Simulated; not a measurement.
# FGeH5OSi2: one molecule under many settings

How do the results and run time of FGeH5OSi2 respond when the settings are drawn wide?

Program: an electronic-structure code, Gaussian basis. Level of theory: the settings change from run to run. These are calculated values, not measurements.

### 1 The geometry

The structure was relaxed beforehand with PBE0-D4 in a triple-zeta def2 set.

SMILES `[OH][Ge@H]1[SiH2][Si@H]1F`, 10 atoms, charge 0, spin multiplicity 1.

Atoms are counted from 1 here; the program's logs count them from 0.

Bond lengths: O1–Ge2 1.780 Å, O1–H6 0.961 Å, Ge2–Si3 2.437 Å, Ge2–Si4 2.381 Å, Ge2–H7 1.536 Å, Si3–Si4 2.291 Å, Si3–H8 1.489 Å, Si3–H9 1.492 Å, Si4–F5 1.601 Å, Si4–H10 1.489 Å. Angles: Ge2–O1–H6 112.3°, O1–Ge2–Si3 112.9°, O1–Ge2–Si4 129.0°, O1–Ge2–H7 104.2°, Si3–Ge2–Si4 56.8°, Si3–Ge2–H7 130.0°, Si4–Ge2–H7 119.5°, Ge2–Si3–Si4 60.4°, Ge2–Si3–H8 138.4°, Ge2–Si3–H9 96.9°, Si4–Si3–H8 131.1°, Si4–Si3–H9 109.0°, H8–Si3–H9 110.6°, Ge2–Si4–Si3 62.9°, Ge2–Si4–F5 136.0°, Ge2–Si4–H10 101.6°, Si3–Si4–F5 129.4°, Si3–Si4–H10 109.6° and more.

### 2 B2GP-PLYP/cc-pVDZ

Set apart from the defaults: charge -1, multiplicity 2, atoms shaken by 0.08 Å, high accuracy.

Input file in.yaml:

```yaml
crystal:
  periodic: [false, false, false]
  atoms:
    - {symbol: O, position_ang: [-1.194621, 0.451426, 2.077760]}
    - {symbol: Ge, position_ang: [0.173963, 0.646932, 1.071384]}
    - {symbol: Si, position_ang: [0.281388, -1.273751, -0.473100]}
    - {symbol: Si, position_ang: [0.340398, 0.844279, -1.334641]}
    - {symbol: F, position_ang: [-0.514590, 1.308644, -2.563156]}
    - {symbol: H, position_ang: [-2.002819, 0.088606, 1.748646]}
    - {symbol: H, position_ang: [1.235039, 1.021538, 1.897537]}
    - {symbol: H, position_ang: [1.260579, -2.416252, -0.634798]}
    - {symbol: H, position_ang: [-1.159172, -1.993472, -0.289001]}
    - {symbol: H, position_ang: [1.724169, 1.170764, -1.573554]}
basis:
  gaussian: {orbitals: cc-pVDZ}
total_charge: -1
magnetization: {spin_polarized: true, initial_magnetization: 1}
hamiltonian: {xc: {name: B2GP-PLYP}}
accuracy: high
output: {forces: true}
```

Run with:

```bash
dft run in.yaml --threads 4 --pin off --events-out ev --progress --plain --max-ram 10444MiB
```

The log of the run, cut to the lines that bear on the results:

```text
Functional definition: B2GP-PLYP
  name "B2GP-PLYP"
  cite "Karton, Tarnopolsky, Lamère, Schatz & Martin, J. Phys. Chem. A 112, 12868 (2008) doi:10.1021/jp801805p"
  cite "Becke, Phys. Rev. A 38, 3098 (1988) doi:10.1103/PhysRevA.38.3098"
  cite "Lee, Yang & Parr, Phys. Rev. B 37, 785 (1988) doi:10.1103/PhysRevB.37.785"
[...]
2618 factors; integrals over basis functions are off by at most 4.4e-9 eV
[...]
mean field -77079.90893536 eV, -2832.6344067356 hartree, gradient 8.2e-8 eV, S^2 0.758266; 4 other end points of the search recorded, 0 dependent functions left out
21 core orbitals not correlated: weight in the atoms' cores, before any rotation towards them, 1.000 or more for the frozen orbitals, at most 0.000 for the correlated occupied ones
reference -77079.90895798 eV, -2832.6344075668 hartree; 21, 20 occupied and 74, 75 virtual orbitals, 2618 factors
second order -22.14217250 eV of doubles, -0.00000000 eV of singles
[...]
Total energy: -77087.88014008 eV, -2832.9273431059 hartree
Atom 0 at    -1.194621     0.451426     2.077760 Å, force    -2.034017     0.889179     3.148873 eV/Å
Atom 1 at     0.173963     0.646932     1.071384 Å, force     1.003652    -1.716369    -5.648265 eV/Å
Atom 2 at     0.281388    -1.273751    -0.473100 Å, force    -1.114014     0.030986     0.751996 eV/Å
Atom 3 at     0.340398     0.844279    -1.334641 Å, force     0.490714    -2.316529     4.653834 eV/Å
Atom 4 at    -0.514590     1.308644    -2.563156 Å, force    -2.162853     1.772422    -3.928420 eV/Å
Atom 5 at    -2.002819     0.088606     1.748646 Å, force    -0.501571    -0.390518    -0.806261 eV/Å
Atom 6 at     1.235039     1.021538     1.897537 Å, force     2.268334     0.905659     2.851097 eV/Å
Atom 7 at     1.260579    -2.416252    -0.634798 Å, force     0.022967    -0.101511     0.143961 eV/Å
Atom 8 at    -1.159172    -1.993472    -0.289001 Å, force     1.084677     0.147681    -0.521240 eV/Å
Atom 9 at     1.724169     1.170764    -1.573554 Å, force     0.942111     0.779000    -0.645573 eV/Å
Dipole moment:    -0.097954     0.372941     0.336240 e Å
```

Wall time 22 s (4 threads of Intel Xeon 6975P-C, shared host); peak memory 1.1 GiB.

Largest force 5.988 eV/Å, ⟨S²⟩ 0.758.

### 3 CAM-B3LYP/cc-pVTZ

Set apart from the defaults: D3(BJ) with three-body dispersion.

Input file in.yaml:

```yaml
crystal:
  periodic: [false, false, false]
  atoms:
    - {symbol: O, position_ang: [-1.245914, 0.552447, 2.088100]}
    - {symbol: Ge, position_ang: [0.193473, 0.558607, 1.040977]}
    - {symbol: Si, position_ang: [0.303533, -1.378775, -0.433949]}
    - {symbol: Si, position_ang: [0.322461, 0.729661, -1.330631]}
    - {symbol: F, position_ang: [-0.588656, 1.349073, -2.491713]}
    - {symbol: H, position_ang: [-1.998161, 0.125357, 1.670629]}
    - {symbol: H, position_ang: [1.286094, 1.202290, 1.906847]}
    - {symbol: H, position_ang: [1.192248, -2.549865, -0.669263]}
    - {symbol: H, position_ang: [-1.111058, -1.819154, -0.255302]}
    - {symbol: H, position_ang: [1.729080, 1.179160, -1.522693]}
basis:
  gaussian: {orbitals: cc-pVTZ}
hamiltonian: {xc: {name: CAM-B3LYP}, dispersion: d3bjatm}
output: {forces: true}
```

Same command.

The log of the run, cut to the lines that bear on the results:

```text
Functional definition: CAM-B3LYP
  name "CAM-B3LYP"
  cite "Yanai, Tew & Handy, Chem. Phys. Lett. 393, 51 (2004) doi:10.1016/j.cplett.2004.06.011"
  cite "Iikura, Tsuneda, Yanai & Hirao, J. Chem. Phys. 115, 3540 (2001) doi:10.1063/1.1383587"
  cite "Becke, Phys. Rev. A 38, 3098 (1988) doi:10.1103/PhysRevA.38.3098"
  cite "Lee, Yang & Parr, Phys. Rev. B 37, 785 (1988) doi:10.1103/PhysRevB.37.785"
  cite "Vosko, Wilk & Nusair, Can. J. Phys. 58, 1200 (1980) doi:10.1139/p80-159"
[...]
  # Exact exchange under (alpha + beta erf(omega r))/r, Becke's under what is left of 1/r.
[...]
1588 factors; their error is unknown
367 factors; integrals over basis functions are off by at most 1.1e-5 eV
[...]
mean field -77125.63688288 eV, -2834.3148778115 hartree, gradient 4.7e-5 eV, S^2 0.000000; 0 other end points of the search recorded, 0 dependent functions left out
[...]
Atom 0 at    -1.245914     0.552447     2.088100 Å, force     0.056008    -0.016994    -0.114039 eV/Å
Atom 1 at     0.193473     0.558607     1.040977 Å, force     0.066438     0.033827     0.092706 eV/Å
Atom 2 at     0.303533    -1.378775    -0.433949 Å, force    -0.079498    -0.136638     0.053571 eV/Å
Atom 3 at     0.322461     0.729661    -1.330631 Å, force     0.272386    -0.022385     0.184742 eV/Å
Atom 4 at    -0.588656     1.349073    -2.491713 Å, force    -0.139591     0.090498    -0.169642 eV/Å
Atom 5 at    -1.998161     0.125357     1.670629 Å, force    -0.017871     0.019844     0.064644 eV/Å
Atom 6 at     1.286094     1.202290     1.906847 Å, force    -0.103762    -0.057876    -0.069542 eV/Å
Atom 7 at     1.192248    -2.549865    -0.669263 Å, force    -0.059021     0.105401     0.018234 eV/Å
Atom 8 at    -1.111058    -1.819154    -0.255302 Å, force     0.107070     0.004880    -0.039453 eV/Å
Atom 9 at     1.729080     1.179160    -1.522693 Å, force    -0.102158    -0.020556    -0.021220 eV/Å
Dipole moment:     0.107340    -0.222198    -0.051488 e Å
```

Wall time 3.7 s (4 threads of Intel Xeon 6975P-C, shared host); peak memory 1 GiB.

Largest force 0.330 eV/Å, dipole 1.21 D.

### 4 PBE/def2-TZVPD

Options: D4 dispersion, high accuracy.

Edit in.yaml of step 3 so:

```diff
@@ -14,4 +14,4 @@
 basis:
-  gaussian: {orbitals: cc-pVTZ}
-hamiltonian: {xc: {name: CAM-B3LYP}, dispersion: d3bjatm}
-output: {forces: true}
+  gaussian: {orbitals: def2-TZVPD}
+hamiltonian: {xc: {name: PBE}, dispersion: d4}
+accuracy: high
```

The command is unchanged.

The log of the run:

```text
Functional definition: PBE
  name "PBE"
  cite "Perdew, Burke & Ernzerhof, Phys. Rev. Lett. 77, 3865 (1996) doi:10.1103/PhysRevLett.77.3865"
  parent pbe
  parameter kappa = 0.804
  parameter beta = 0.06672455060314922
  exchange = pbe_x(kappa = kappa, mu = beta*pi^2/3)
  correlation = pbe_c(beta = beta)
4301 factors; integrals over basis functions are off by at most 4.8e-9 eV
mean field evaluation 1: about -77092.4789 eV, gradient 7.5e1 eV
mean field evaluation 2: about -77011.8013 eV, gradient 1.9e2 eV
mean field evaluation 4: about -77100.5025 eV, gradient 2.0e1 eV
mean field evaluation 8: about -77101.3349 eV, gradient 4.3e-1 eV
mean field evaluation 16: about -77101.3300 eV, gradient 4.6e-4 eV
mean field -77101.33002589 eV, -2833.4216172930 hartree, gradient 3.5e-8 eV, S^2 0.000000; 0 other end points of the search recorded, 0 dependent functions left out
reference -77101.33003155 eV, -2833.4216175011 hartree; 41, 41 occupied and 224, 224 virtual orbitals, 4301 factors
Total energy: -77101.58793332 eV, -2833.4310952163 hartree
```

It took 8.5 s on 4 threads of Intel Xeon 6975P-C, shared host; peak memory 1.9 GiB.

### 5 B3LYP5/aug-cc-pVTZ

Options: unrestricted orbitals.

Edit in.yaml of step 4 so:

```diff
@@ -14,4 +14,5 @@
 basis:
-  gaussian: {orbitals: def2-TZVPD}
-hamiltonian: {xc: {name: PBE}, dispersion: d4}
-accuracy: high
+  gaussian: {orbitals: aug-cc-pVTZ}
+magnetization: {spin_polarized: true, initial_magnetization: 0}
+hamiltonian: {xc: {name: B3LYP5}}
+output: {forces: true}
```

Launched as before.

The log of the run, cut to the lines that bear on the results:

```text
Functional definition: B3LYP5
  name "B3LYP5"
  cite "Stephens, Devlin, Chabalowski & Frisch, J. Phys. Chem. 98, 11623 (1994) doi:10.1021/j100096a001"
  cite "Becke, Phys. Rev. A 38, 3098 (1988) doi:10.1103/PhysRevA.38.3098"
  cite "Lee, Yang & Parr, Phys. Rev. B 37, 785 (1988) doi:10.1103/PhysRevB.37.785"
  cite "Vosko, Wilk & Nusair, Can. J. Phys. 58, 1200 (1980) doi:10.1139/p80-159"
[...]
1929 factors; their error is unknown
[...]
mean field -77117.40804778 eV, -2834.0124736995 hartree, gradient 4.1e-5 eV, S^2 0.000000; 0 other end points of the search recorded, 0 dependent functions left out
[...]
reference -77117.40842138 eV, -2834.0124874288 hartree; 41, 41 occupied and 325, 325 virtual orbitals, 1929 factors
Total energy: -77117.40842138 eV, -2834.0124874288 hartree
Atom 0 at    -1.245914     0.552447     2.088100 Å, force    -0.232514     0.027311     0.219771 eV/Å
Atom 1 at     0.193473     0.558607     1.040977 Å, force     0.300451     0.124939     0.071114 eV/Å
Atom 2 at     0.303533    -1.378775    -0.433949 Å, force    -0.027141    -0.326328    -0.018919 eV/Å
Atom 3 at     0.322461     0.729661    -1.330631 Å, force     0.397825    -0.038264     0.169965 eV/Å
Atom 4 at    -0.588656     1.349073    -2.491713 Å, force    -0.339575     0.233890    -0.446774 eV/Å
Atom 5 at    -1.998161     0.125357     1.670629 Å, force    -0.108486    -0.023128     0.025776 eV/Å
Atom 6 at     1.286094     1.202290     1.906847 Å, force     0.007406     0.015360     0.037433 eV/Å
Atom 7 at     1.192248    -2.549865    -0.669263 Å, force    -0.017680     0.003814    -0.004530 eV/Å
Atom 8 at    -1.111058    -1.819154    -0.255302 Å, force     0.037587    -0.027721    -0.023934 eV/Å
Atom 9 at     1.729080     1.179160    -1.522693 Å, force    -0.017874     0.010129    -0.029901 eV/Å
Dipole moment:     0.120728    -0.229458    -0.044574 e Å
```

Wall time 14 s (4 threads of Intel Xeon 6975P-C, shared host); peak memory 2.1 GiB.

Largest force 0.608 eV/Å, dipole 1.26 D, ⟨S²⟩ 0.000.

### 6 r2SCAN0/STO-3G

This run has unrestricted orbitals, atoms shaken by 0.15 Å, D3(BJ) dispersion.

Input file in.yaml:

```yaml
crystal:
  periodic: [false, false, false]
  atoms:
    - {symbol: O, position_ang: [-0.960878, 0.312450, 1.883013]}
    - {symbol: Ge, position_ang: [0.227858, 0.689188, 1.074138]}
    - {symbol: Si, position_ang: [0.378582, -1.411683, -0.601883]}
    - {symbol: Si, position_ang: [0.286305, 0.908046, -1.294787]}
    - {symbol: F, position_ang: [-0.292213, 1.573033, -2.631903]}
    - {symbol: H, position_ang: [-1.977830, 0.152309, 1.710850]}
    - {symbol: H, position_ang: [1.351702, 1.144829, 1.911526]}
    - {symbol: H, position_ang: [1.060815, -2.713393, -0.697227]}
    - {symbol: H, position_ang: [-0.973568, -1.792589, -0.162729]}
    - {symbol: H, position_ang: [1.797981, 0.940861, -1.668855]}
basis:
  gaussian: {orbitals: STO-3G}
magnetization: {spin_polarized: true, initial_magnetization: 0}
hamiltonian: {xc: {name: r2SCAN0}, dispersion: d3bj}
```

The command is unchanged.

The log of the run, cut to the lines that bear on the results:

```text
Warning: the engine holds no damping parameters fitted to this dispersion correction and functional, so the run takes those fitted to r2scan0 beside the three-body term, which d3bj leaves out (hamiltonian.dispersion, under Limitations)
Functional definition: r2SCAN0
  name "r2SCAN0"
  cite "Bursch, Neugebauer, Ehlert & Grimme, J. Chem. Phys. 156, 134105 (2022) doi:10.1063/5.0086040"
  cite "Furness, Kaplan, Ning, Perdew & Sun, J. Phys. Chem. Lett. 11, 8208 (2020) doi:10.1021/acs.jpclett.0c02405"
  cite "Furness, Kaplan, Ning, Perdew & Sun, J. Phys. Chem. Lett. 11, 9248 (2020) doi:10.1021/acs.jpclett.0c03077"
  parent r2scan
[...]
593 factors; integrals over basis functions are off by at most 4.3e-5 eV
[...]
mean field -76213.96276349 eV, -2800.8114718789 hartree, gradient 1.3e-5 eV, S^2 0.000000; 0 other end points of the search recorded, 0 dependent functions left out
reference -76213.96276926 eV, -2800.8114720908 hartree; 41, 41 occupied and 10, 10 virtual orbitals, 593 factors
Total energy: -76214.05186060 eV, -2800.8147461373 hartree
```

Run time: 1.2 s. Hardware: 4 threads of Intel Xeon 6975P-C, shared host.

⟨S²⟩ 0.000.

(Part 1 of 2 ends here.)
